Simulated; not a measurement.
# C₃H₆BN: a spread of methods and bases

How do the results and run time of C₃H₆BN respond when the settings are drawn wide?

Program: an electronic-structure code, Gaussian basis. Level of theory: the settings change from run to run. These are calculated values, not measurements.

## (1) The molecule

The geometry comes from an earlier relaxation with PBE0-D4 in a triple-zeta def2 set; it is a stationary point, not always the lowest conformer.

11 atoms, charge 0, spin multiplicity 1.

Atoms are counted from 1 here; the program's logs count them from 0.

Bond lengths: C1–N2 1.404 Å, C1–H6 1.092 Å, C1–H7 1.092 Å, C1–H8 1.091 Å, N2–C3 1.159 Å, C3–B4 1.519 Å, B4–C5 1.441 Å, B4–H9 1.198 Å, C5–H10 1.087 Å, C5–H11 1.087 Å. Angles: N2–C1–H6 110.0°, N2–C1–H7 109.9°, N2–C1–H8 109.5°, H6–C1–H7 109.2°, H6–C1–H8 109.1°, H7–C1–H8 109.1°, C1–N2–C3 178.6°, N2–C3–B4 179.3°, C3–B4–C5 114.1°, C3–B4–H9 116.3°, C5–B4–H9 129.7°, B4–C5–H10 123.8°, B4–C5–H11 122.6°, H10–C5–H11 113.6°.

## (2) revPBE0/ANO-RCC-VTZP

Options: atoms shaken by 0.15 Å, a point charge of 1.00 e beside it, D3(BJ) with three-body dispersion.

in.yaml

```yaml
crystal:
  periodic: [false, false, false]
  atoms:
    - {symbol: C, position_ang: [-1.310808, 1.713701, -0.822175]}
    - {symbol: N, position_ang: [-0.938798, 0.679305, -0.310745]}
    - {symbol: C, position_ang: [-0.289257, -0.192885, 0.200243]}
    - {symbol: B, position_ang: [0.166652, -1.795269, 0.487354]}
    - {symbol: C, position_ang: [1.564491, -1.813831, 0.892071]}
    - {symbol: H, position_ang: [-0.624338, 2.084110, -1.586763]}
    - {symbol: H, position_ang: [-1.003015, 2.393815, 0.025744]}
    - {symbol: H, position_ang: [-2.275443, 1.994859, -0.975656]}
    - {symbol: H, position_ang: [-0.422232, -2.709892, 0.588344]}
    - {symbol: H, position_ang: [2.371061, -0.782964, 0.808836]}
    - {symbol: H, position_ang: [2.335187, -2.357345, 1.179774]}
basis:
  gaussian: {orbitals: ANO-RCC-VTZP, point_charges: [{charge: 1.00, position_ang: [6.322, -0.978, 0.292]}]}
hamiltonian: {xc: {name: revPBE0}, dispersion: d3bjatm}
output: {forces: true}
```

Started as:

```console
$ dft run in.yaml --threads 2 --pin off --events-out ev --progress --plain --max-ram 4352MiB
```

Standard output (excerpt; [...] marks lines left out):

```text
Functional definition: revPBE0
  name "revPBE0"
  cite "Zhang & Yang, Phys. Rev. Lett. 80, 890 (1998) doi:10.1103/PhysRevLett.80.890"
  cite "Adamo & Barone, J. Chem. Phys. 110, 6158 (1999) doi:10.1063/1.478522"
  cite "Perdew, Burke & Ernzerhof, Phys. Rev. Lett. 77, 3865 (1996) doi:10.1103/PhysRevLett.77.3865"
[...]
1516 factors; their error is unknown
[...]
mean field -5371.84251464 eV, -197.4115712474 hartree, gradient 5.0e-5 eV, S^2 0.000000; 0 other end points of the search recorded, 0 dependent functions left out
[...]
reference -5371.84258290 eV, -197.4115737559 hartree; 18, 18 occupied and 216, 216 virtual orbitals, 1516 factors
Total energy: -5372.24730442 eV, -197.4264469976 hartree
Relativity: scalar
Atom 0 at    -1.310808     1.713701    -0.822175 Å, force     1.124069    11.312082    -1.913438 eV/Å
Atom 1 at    -0.938798     0.679305    -0.310745 Å, force     5.783691   -14.263096     6.182996 eV/Å
Atom 2 at    -0.289257    -0.192885     0.200243 Å, force    -3.126621    -0.501264    -2.251287 eV/Å
Atom 3 at     0.166652    -1.795269     0.487354 Å, force     3.438823     4.290919     0.753077 eV/Å
Atom 4 at     1.564491    -1.813831     0.892071 Å, force    -0.109198     6.291741    -1.823874 eV/Å
Atom 5 at    -0.624338     2.084110    -1.586763 Å, force    -0.354862    -0.126590    -0.754352 eV/Å
Atom 6 at    -1.003015     2.393815     0.025744 Å, force    -0.627612     0.970001    -0.727856 eV/Å
Atom 7 at    -2.275443     1.994859    -0.975656 Å, force    -3.108337    -0.124139    -0.748981 eV/Å
Atom 8 at    -0.422232    -2.709892     0.588344 Å, force    -2.590046    -1.973467    -0.117152 eV/Å
Atom 9 at     2.371061    -0.782964     0.808836 Å, force    -2.739219    -1.671119     0.062768 eV/Å
Atom 10 at     2.335187    -2.357345     1.179774 Å, force     2.454348    -4.168473     1.320726 eV/Å
Dipole moment:    -0.965357     1.182511    -0.470095 e Å
```

Run time: 15 s. Hardware: 2 threads of Arm Neoverse V1, shared host; peak memory 0.82 GiB.

Largest force 16.587 eV/Å, dipole 7.67 D.

## (3) HF/def2-TZVPD

Options: a grid of angular degree 11.

in.yaml

```yaml
crystal:
  periodic: [false, false, false]
  atoms:
    - {symbol: C, position_ang: [-1.170385, 1.903703, -0.826259]}
    - {symbol: N, position_ang: [-0.693181, 0.672701, -0.347472]}
    - {symbol: C, position_ang: [-0.273566, -0.332736, 0.048040]}
    - {symbol: B, position_ang: [0.292666, -1.642633, 0.567536]}
    - {symbol: C, position_ang: [1.707074, -1.604730, 0.838779]}
    - {symbol: H, position_ang: [-0.673264, 2.156501, -1.764888]}
    - {symbol: H, position_ang: [-0.975176, 2.689092, -0.093447]}
    - {symbol: H, position_ang: [-2.245287, 1.835037, -0.998458]}
    - {symbol: H, position_ang: [-0.485796, -2.544536, 0.691644]}
    - {symbol: H, position_ang: [2.327588, -0.724714, 0.689878]}
    - {symbol: H, position_ang: [2.254626, -2.464784, 1.215246]}
basis:
  gaussian: {orbitals: def2-TZVPD, final_grid: {core_spheres: 5, valence_spheres: 4, degree: 11}}
hamiltonian: {xc: {name: HF}}
```

Same command.

Standard output:

```text
Functional definition: HF
  name "HF"
  cite "Fock, Z. Phys. 61, 126 (1930) doi:10.1007/BF01340294"
  parent pbe
  exchange = exact_x
  correlation = 0
1494 factors; their error is unknown
mean field evaluation 1: about -5335.5664 eV, gradient 3.7e1 eV
mean field evaluation 2: about -5338.6457 eV, gradient 1.9e1 eV
mean field evaluation 4: about -5339.6191 eV, gradient 1.3e0 eV
mean field evaluation 8: about -5339.6280 eV, gradient 1.3e-1 eV
mean field -5339.70647675 eV, -196.2305936375 hartree, gradient 1.7e-5 eV, S^2 0.000000; 0 other end points of the search recorded, 0 dependent functions left out
reference -5339.70647675 eV, -196.2305936375 hartree; 18, 18 occupied and 221, 221 virtual orbitals, 1494 factors
Total energy: -5339.70647675 eV, -196.2305936375 hartree
```

Run time: 1.6 s. Hardware: 2 threads of Arm Neoverse V1, shared host.

## (4) B3LYP/pcseg-2

Set apart from the defaults: a grid of angular degree 23, a point charge of -1.00 e beside it.

in.yaml, as its differences from that of step 3:

```diff
@@ -15,3 +15,4 @@
 basis:
-  gaussian: {orbitals: def2-TZVPD, final_grid: {core_spheres: 5, valence_spheres: 4, degree: 11}}
-hamiltonian: {xc: {name: HF}}
+  gaussian: {orbitals: pcseg-2, final_grid: {core_spheres: 8, valence_spheres: 7, degree: 23}, point_charges: [{charge: -1.00, position_ang: [6.220, 0.077, 0.867]}]}
+hamiltonian: {xc: {name: B3LYP}}
+output: {forces: true}
```

Same command.

Standard output (excerpt; [...] marks lines left out):

```text
Functional definition: B3LYP
  name "B3LYP"
  cite "Stephens, Devlin, Chabalowski & Frisch, J. Phys. Chem. 98, 11623 (1994) doi:10.1021/j100096a001"
  cite "Becke, Phys. Rev. A 38, 3098 (1988) doi:10.1103/PhysRevA.38.3098"
  cite "Lee, Yang & Parr, Phys. Rev. B 37, 785 (1988) doi:10.1103/PhysRevB.37.785"
  cite "Vosko, Wilk & Nusair, Can. J. Phys. 58, 1200 (1980) doi:10.1139/p80-159"
[...]
1122 factors; their error is unknown
[...]
mean field -5375.62181481 eV, -197.5504579668 hartree, gradient 3.0e-5 eV, S^2 0.000000; 0 other end points of the search recorded, 0 dependent functions left out
[...]
reference -5375.62210742 eV, -197.5504687201 hartree; 18, 18 occupied and 216, 216 virtual orbitals, 1122 factors
Total energy: -5375.62210742 eV, -197.5504687201 hartree
Atom 0 at    -1.170385     1.903703    -0.826259 Å, force    -0.006229     0.143261    -0.048452 eV/Å
Atom 1 at    -0.693181     0.672701    -0.347472 Å, force    -0.183072     0.263802    -0.114478 eV/Å
Atom 2 at    -0.273566    -0.332736     0.048040 Å, force     0.233353    -0.581602     0.224166 eV/Å
Atom 3 at     0.292666    -1.642633     0.567536 Å, force    -0.195425     0.074899    -0.057017 eV/Å
Atom 4 at     1.707074    -1.604730     0.838779 Å, force     0.099496     0.021519     0.031627 eV/Å
Atom 5 at    -0.673264     2.156501    -1.764888 Å, force    -0.030789     0.039449     0.037719 eV/Å
Atom 6 at    -0.975176     2.689092    -0.093447 Å, force    -0.012757     0.007775    -0.060910 eV/Å
Atom 7 at    -2.245287     1.835037    -0.998458 Å, force     0.039321     0.031641    -0.003908 eV/Å
Atom 8 at    -0.485796    -2.544536     0.691644 Å, force     0.001361     0.018970    -0.006565 eV/Å
Atom 9 at     2.327588    -0.724714     0.689878 Å, force     0.052010    -0.173747     0.048637 eV/Å
Atom 10 at     2.254626    -2.464784     1.215246 Å, force     0.013778     0.116591    -0.039759 eV/Å
Dipole moment:    -0.218635     1.019947    -0.370931 e Å
```

It took 3.9 s on 2 threads of Arm Neoverse V1, shared host; peak memory 0.47 GiB.

Largest force 0.666 eV/Å, dipole 5.32 D.

## (5) wB97M-V/6-31++G**

Options: charge -1, multiplicity 2.

in.yaml, as its differences from that of step 4:

```diff
@@ -15,4 +15,5 @@
 basis:
-  gaussian: {orbitals: pcseg-2, final_grid: {core_spheres: 8, valence_spheres: 7, degree: 23}, point_charges: [{charge: -1.00, position_ang: [6.220, 0.077, 0.867]}]}
-hamiltonian: {xc: {name: B3LYP}}
-output: {forces: true}
+  gaussian: {orbitals: "6-31++G**"}
+total_charge: -1
+magnetization: {spin_polarized: true, initial_magnetization: 1}
+hamiltonian: {xc: {name: wB97M-V}}
```

Launched as before.

Standard output (excerpt; [...] marks lines left out):

```text
Functional definition: wB97M-V
  name "wB97M-V"
  cite "Mardirossian & Head-Gordon, J. Chem. Phys. 144, 214110 (2016) doi:10.1063/1.4952647"
  cite "Becke, J. Chem. Phys. 107, 8554 (1997) doi:10.1063/1.475007"
  cite "Vydrov & Van Voorhis, J. Chem. Phys. 133, 244103 (2010) doi:10.1063/1.3521275"
  # Of w^i u^j: cxij and so on, Table III.
[...]
  gx(w, u) = 1 - cx + cx01*u + cx10*w
  gss(w, u) = css00 + css04*u^4 + css10*w + css20*w^2 + css43*w^4*u^3
  gos(w, u) = cos00 + cos10*w + (cos20 + cos21*u)*w^2 + (cos60 + cos61*u)*w^6
[...]
      + integral(e_c_pw_mod_opposite_spin*gos(b97_w_opposite, b97_u_opposite)) + vv10(b, c)
1319 factors; their error is unknown
334 factors; integrals over basis functions are off by at most 1.6e-5 eV
[...]
mean field -5370.44010573 eV, -197.3600336705 hartree, gradient 2.1e-5 eV, S^2 0.750242; 6 other end points of the search recorded, 0 dependent functions left out
reference -5370.44015968 eV, -197.3600356532 hartree; 19, 18 occupied and 112, 113 virtual orbitals, 1319 factors
Total energy: -5370.44015968 eV, -197.3600356532 hartree
```

It took 54 s on 2 threads of Arm Neoverse V1, shared host; peak memory 0.73 GiB.

⟨S²⟩ 0.750.

## (6) HF/x2c-TZVPPall

in.yaml, as its differences from that of step 5:

```diff
@@ -15,5 +15,3 @@
 basis:
-  gaussian: {orbitals: "6-31++G**"}
-total_charge: -1
-magnetization: {spin_polarized: true, initial_magnetization: 1}
-hamiltonian: {xc: {name: wB97M-V}}
+  gaussian: {orbitals: x2c-TZVPPall}
+hamiltonian: {xc: {name: HF}}
```

Same command.

Standard output:

```text
Functional definition: HF
  name "HF"
  cite "Fock, Z. Phys. 61, 126 (1930) doi:10.1007/BF01340294"
  parent pbe
  exchange = exact_x
  correlation = 0
1461 factors; their error is unknown
mean field evaluation 1: about -5337.7740 eV, gradient 3.7e1 eV
mean field evaluation 2: about -5340.8508 eV, gradient 1.9e1 eV
mean field evaluation 4: about -5341.8191 eV, gradient 1.3e0 eV
mean field evaluation 8: about -5341.8280 eV, gradient 1.3e-1 eV
mean field -5341.90600645 eV, -196.3114248630 hartree, gradient 1.6e-5 eV, S^2 0.000000; 0 other end points of the search recorded, 0 dependent functions left out
reference -5341.90600645 eV, -196.3114248630 hartree; 18, 18 occupied and 221, 221 virtual orbitals, 1461 factors
Total energy: -5341.90600645 eV, -196.3114248630 hartree
Relativity: scalar
```

It took 1.6 s on 2 threads of Arm Neoverse V1, shared host.

## (7) wB97X/x2c-TZVPPall

This run has finite nuclei, the search for lower states set to light.

in.yaml, as its differences from that of step 6:

```diff
@@ -15,3 +15,4 @@
 basis:
-  gaussian: {orbitals: x2c-TZVPPall}
-hamiltonian: {xc: {name: HF}}
+  gaussian: {orbitals: x2c-TZVPPall, nuclear_model: gaussian}
+hamiltonian: {xc: {name: wB97X}}
+scf: {lower_state_search: light}
```

Same command.

Standard output (excerpt; [...] marks lines left out):

```text
Functional definition: wB97X
  name "wB97X"
  cite "Chai & Head-Gordon, J. Chem. Phys. 128, 084106 (2008) doi:10.1063/1.2834918"
  cite "Becke, J. Chem. Phys. 107, 8554 (1997) doi:10.1063/1.475007"
[...]
  # The coefficients of nought are those of the uniform gas.
[...]
      + exact_x_lr(omega)
[...]
      + integral(e_c_pw_opposite_spin*poly(b97_u_opposite, 1, cos1, cos2, cos3, cos4))
1219 factors; their error is unknown
319 factors; integrals over basis functions are off by at most 1.1e-5 eV
[...]
mean field -5375.80298213 eV, -197.5571157433 hartree, gradient 3.1e-5 eV, S^2 0.000000; 0 other end points of the search recorded, 0 dependent functions left out
reference -5375.80294350 eV, -197.5571143237 hartree; 18, 18 occupied and 221, 221 virtual orbitals, 1219 factors
Total energy: -5375.80294350 eV, -197.5571143237 hartree
Relativity: scalar
```

Wall time 9 s (2 threads of Arm Neoverse V1, shared host); peak memory 0.48 GiB.

## (8) r2SCAN/cc-pVDZ

Options: D4 dispersion.

in.yaml, as its differences from that of step 7:

```diff
@@ -15,4 +15,3 @@
 basis:
-  gaussian: {orbitals: x2c-TZVPPall, nuclear_model: gaussian}
-hamiltonian: {xc: {name: wB97X}}
-scf: {lower_state_search: light}
+  gaussian: {orbitals: cc-pVDZ}
+hamiltonian: {xc: {name: r2SCAN}, dispersion: d4}
```

The command is unchanged.

Standard output:

```text
Functional definition: r2SCAN
  name "r2SCAN"
  cite "Furness, Kaplan, Ning, Perdew & Sun, J. Phys. Chem. Lett. 11, 8208 (2020) doi:10.1021/acs.jpclett.0c02405"
  cite "Furness, Kaplan, Ning, Perdew & Sun, J. Phys. Chem. Lett. 11, 9248 (2020) doi:10.1021/acs.jpclett.0c03077"
  parent r2scan
  parameter k0 = 0.174
  parameter k1 = 0.065
  parameter a1 = 4.9479
  exchange = r2scan_x(k0 = k0, k1 = k1, a1 = a1)
  correlation = r2scan_c
1240 factors; their error is unknown
mean field evaluation 1: about -5360.8296 eV, gradient 5.8e1 eV
mean field evaluation 2: about -5329.7715 eV, gradient 1.1e2 eV
mean field evaluation 4: about -5369.4254 eV, gradient 1.8e1 eV
mean field evaluation 8: about -5370.1833 eV, gradient 1.6e-1 eV
mean field evaluation 16: about -5370.1499 eV, gradient 3.7e-4 eV
mean field -5370.14994647 eV, -197.3493705142 hartree, gradient 3.0e-5 eV, S^2 0.000000; 0 other end points of the search recorded, 0 dependent functions left out
reference -5370.14995707 eV, -197.3493709038 hartree; 18, 18 occupied and 82, 82 virtual orbitals, 1240 factors
Total energy: -5370.19489419 eV, -197.3510223125 hartree
```

Run time: 2.6 s. Hardware: 2 threads of Arm Neoverse V1, shared host.

## (9) PBE-QIDH/pcseg-2

Options: unrestricted orbitals, atoms shaken by 0.15 Å, the search for lower states set to full.

in.yaml

```yaml
crystal:
  periodic: [false, false, false]
  atoms:
    - {symbol: C, position_ang: [-1.087865, 1.817475, -0.884150]}
    - {symbol: N, position_ang: [-0.962351, 0.338440, -0.522753]}
    - {symbol: C, position_ang: [-0.186219, -0.323948, 0.050306]}
    - {symbol: B, position_ang: [0.251476, -1.529482, 0.478630]}
    - {symbol: C, position_ang: [1.709243, -1.598169, 0.782668]}
    - {symbol: H, position_ang: [-0.709844, 2.080270, -1.658223]}
    - {symbol: H, position_ang: [-0.940750, 2.468981, -0.056777]}
    - {symbol: H, position_ang: [-2.069474, 1.886167, -0.874347]}
    - {symbol: H, position_ang: [-0.440944, -2.828919, 0.720035]}
    - {symbol: H, position_ang: [2.302201, -0.773479, 0.755776]}
    - {symbol: H, position_ang: [2.212975, -2.618316, 1.197100]}
basis:
  gaussian: {orbitals: pcseg-2}
magnetization: {spin_polarized: true, initial_magnetization: 0}
hamiltonian: {xc: {name: PBE-QIDH}}
scf: {lower_state_search: full}
output: {forces: true}
```

The command is unchanged.

Standard output (excerpt; [...] marks lines left out):

```text
Functional definition: PBE-QIDH
  name "PBE-QIDH"
  cite "Brémond, Sancho-García, Pérez-Jiménez & Adamo, J. Chem. Phys. 141, 031101 (2014) doi:10.1063/1.4890314"
  cite "Perdew, Burke & Ernzerhof, Phys. Rev. Lett. 77, 3865 (1996) doi:10.1103/PhysRevLett.77.3865"
[...]
1362 factors; integrals over basis functions are off by at most 1.2e-3 eV
[...]
mean field -5355.13065428 eV, -196.7974217068 hartree, gradient 2.2e-6 eV, S^2 0.427480; 6 other end points of the search recorded, 0 dependent functions left out
5 core orbitals not correlated: weight in the atoms' cores, before any rotation towards them, 1.000 or more for the frozen orbitals, at most 0.000 for the correlated occupied ones
reference -5355.13067165 eV, -196.7974223450 hartree; 13, 13 occupied and 216, 216 virtual orbitals, 1362 factors
second order -23.89804013 eV of doubles, -0.00000000 eV of singles
[...]
Atom 1 at    -0.962351     0.338440    -0.522753 Å, force     1.418159     5.022438    -1.143599 eV/Å
Atom 2 at    -0.186219    -0.323948     0.050306 Å, force    -3.695544     2.049263    -2.027877 eV/Å
Atom 3 at     0.251476    -1.529482     0.478630 Å, force     4.309433    -8.749775     3.810068 eV/Å
Atom 4 at     1.709243    -1.598169     0.782668 Å, force    -2.349406    -4.578934     0.914126 eV/Å
Atom 5 at    -0.709844     2.080270    -1.658223 Å, force     4.978014     2.565327    -9.426201 eV/Å
Atom 6 at    -0.940750     2.468981    -0.056777 Å, force     1.444577     0.057554     0.828373 eV/Å
Atom 7 at    -2.069474     1.886167    -0.874347 Å, force    -4.831909     0.597522    -1.154741 eV/Å
Atom 8 at    -0.440944    -2.828919     0.720035 Å, force     0.999789     3.496108    -0.751106 eV/Å
Atom 9 at     2.302201    -0.773479     0.755776 Å, force     1.937897     2.079822    -0.133867 eV/Å
Atom 10 at     2.212975    -2.618316     1.197100 Å, force    -1.239615     2.881583    -1.189970 eV/Å
Dipole moment:    -0.327787     1.068679    -0.325706 e Å
```

Run time: 63 s. Hardware: 2 threads of Arm Neoverse V1, shared host; peak memory 1.1 GiB.

Largest force 11.991 eV/Å, dipole 5.59 D, ⟨S²⟩ 0.427. The spin excess of 0.43 shows a contaminated determinant.

## (10) All runs side by side

```tsv
level	charge	multiplicity	geometry	functions	energy (eV)	time
revPBE0/ANO-RCC-VTZP	0	1	shaken, point charge	234	-5372.247	15 s
HF/def2-TZVPD	0	1	relaxed	239	-5339.706	1.6 s
B3LYP/pcseg-2	0	1	relaxed, point charge	234	-5375.622	3.9 s
wB97M-V/6-31++G**	-1	2	relaxed	131	-5370.440	54 s
HF/x2c-TZVPPall	0	1	relaxed	239	-5341.906	1.6 s
wB97X/x2c-TZVPPall	0	1	relaxed	239	-5375.803	9 s
r2SCAN/cc-pVDZ	0	1	relaxed	100	-5370.195	2.6 s
PBE-QIDH/pcseg-2	0	1	shaken	234	-5363.097	63 s
```

## (11) Summary of results

| quantity | value |
| --- | --- |
| runs | 8 |
| quickest | HF/def2-TZVPD, 1.6 s |
| slowest | PBE-QIDH/pcseg-2, 63 s |
| spread of total energies, same state and geometry | 36.1 eV |

PBE-QIDH/pcseg-2 took 41 times as long as HF/def2-TZVPD. The jobs differ in tasks and options as well as level. The totals spread over 36 eV; they can't be compared across methods or bases.
